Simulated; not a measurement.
Something may be wrong with this calculation of TiNi.

File input.yaml:

```yaml
crystal:
  lattice:
    - [1.48163527, 0.0, 0.0]
    - [-0.00069269, 2.20724486, 0.0]
    - [-0.23911339, -0.00479699, 2.4601773]
  atoms:
    - { symbol: Ni, position: [0.020959, 0.24946, 0.178047] }
    - { symbol: Ni, position: [0.979041, 0.75054, 0.821953] }
    - { symbol: Ti, position: [0.564608, 0.749553, 0.288322] }
    - { symbol: Ti, position: [0.435392, 0.250447, 0.711678] }
hamiltonian:
  xc: pbesol
  pseudopotentials: { kind: paw }
kpoints:
  mp_grid: { grid: [10, 7, 6] }
scf:
  occupations: { method: fermi_dirac, width: 0.05 }
  max_iter: 100
output:
  forces: true
  stress: true
  eigenvalues: true
```

Potentials or basis: built-in PAW.

The run is started by

```bash
$ dft run input.yaml --threads 2 --pin off --max-ram 5632MiB --backend cpu --events-out ev --progress --plain --runs-dir out
```

Output:

```text
Warning: RAYON_NUM_THREADS=2 ignored (pool sized by the plan → 2); use --threads N
Engine: dft, x86_64-unknown-linux-gnu
Pseudopotentials: kind: paw
Pseudopotential: Ni, paw, valence charge 18, recommended cutoff 420 eV (normal), Ni.paw
Pseudopotential: Ti, paw, valence charge 12, recommended cutoff 420 eV (normal), Ti.paw
Functional definition: PBEsol
  exchange = pbesol_x
  correlation = pbesol_c
Crystal: 4 atoms, lattice volume = 8.046 Å³
Basis set: ecut = 420 eV, 159 PW (Γ), exchange–correlation on 20×30×36 points (8 copies of the dense FFT grid, shifted against one another)
Bands: 36, of which v1, the nominal top of the filled ones, is band 30 counted from 1 (29 counted from 0)
Symmetry: 2 space group operations
Space group: P-1 (ITA 2), of the structure as read, at distance tolerance 2.0e-5 Å
k-points: 212 of 420
Non-local potential: Ni, projectors of the file, l = 0: 3, l = 1: 2, l = 2: 3, l = 3: 1
Non-local potential: Ti, projectors of the file, l = 0: 3, l = 1: 2, l = 2: 3, l = 3: 1
PAW form: soft (Blöchl's): semilocal exchange-correlation on the pseudo side does not see the compensation charge
PAW frozen core: Ni, regenerated for the run's functional, and the local potential with it (the file was generated under x = pbe(κ = 0.804, μ = 0.2195149727645171), c = pbe(β = 0.06672455060314922))
PAW frozen core: Ti, regenerated for the run's functional, and the local potential with it (the file was generated under x = pbe(κ = 0.804, μ = 0.2195149727645171), c = pbe(β = 0.06672455060314922))
[... 22 lines left out ...]
Entropy (-TS):   -0.008962 eV (-2.240 meV/atom)
Fermi energy:    109.398236 eV
--- Per-component energies (eV) ---
  E_band       = 3818.322336
  E_kinetic    = 1472.816440
  E_local      = -211.745283  (includes V_loc(G=0)·N_el)
  E_nonlocal   = 2021.589531
  E_hartree    = 1498.087767
  E_xc         = -380.541894
  E_vxc        = -486.772429  (∫ρ·V_xc dr)
  E_paw        = -5624.577851  (= ΣΔE_a)
  E_vpaw       = -1973.752570  (= ΣTr[D̂ρ^β])
  E_aug_tail   = 0.001221  (compensation charges beyond the density's cutoff)
  E_ewald      = -14997.450032
  E_core_change = 0.673346  (= ΣΔE_core)
  E_smearing   = -0.008962  (= −TS)
  E_closure    = 0.000000  (closes the sum)
  Σ components = -16221.155718   (vs F -16221.155718, Δ=0.00e0)
--- Forces (eV/Å), atoms counted from 1 ---
  atom   1  Ni    -0.78807399    -0.34443702    12.70432892
  atom   2  Ni     0.78807399     0.34443702   -12.70432892
  atom   3  Ti   -16.25400105     0.06520811    60.17463626
  atom   4  Ti    16.25400105    -0.06520811   -60.17463626
  max |Σ_I F_I| component: 0.00e0 eV/Å
--- Stress (GPa, compression-positive) ---
    11475.768874       5.769547      84.766982
        5.769660   12150.087410      -3.916632
       84.766758      -3.916349   11096.714109
  P = ⅓ Tr σ = 11574.1901 GPa (115741.901 kbar)
[... 6 lines left out ...]
```

Q: Diagnose the run.

A: The run converged. The input holds a flaw that was put in on purpose: a lattice far too small. The program doesn't stop on it, so the numbers can't be trusted though the run ends normally.

Timing: the PBEsol single point behind this (4 atoms in its input) took 4.1 s (wall time) on 2 threads of Intel Xeon 6975P-C (Granite Rapids), with a peak memory of 0.44 GiB. The host was shared, so the time is rough. The program was a development build.
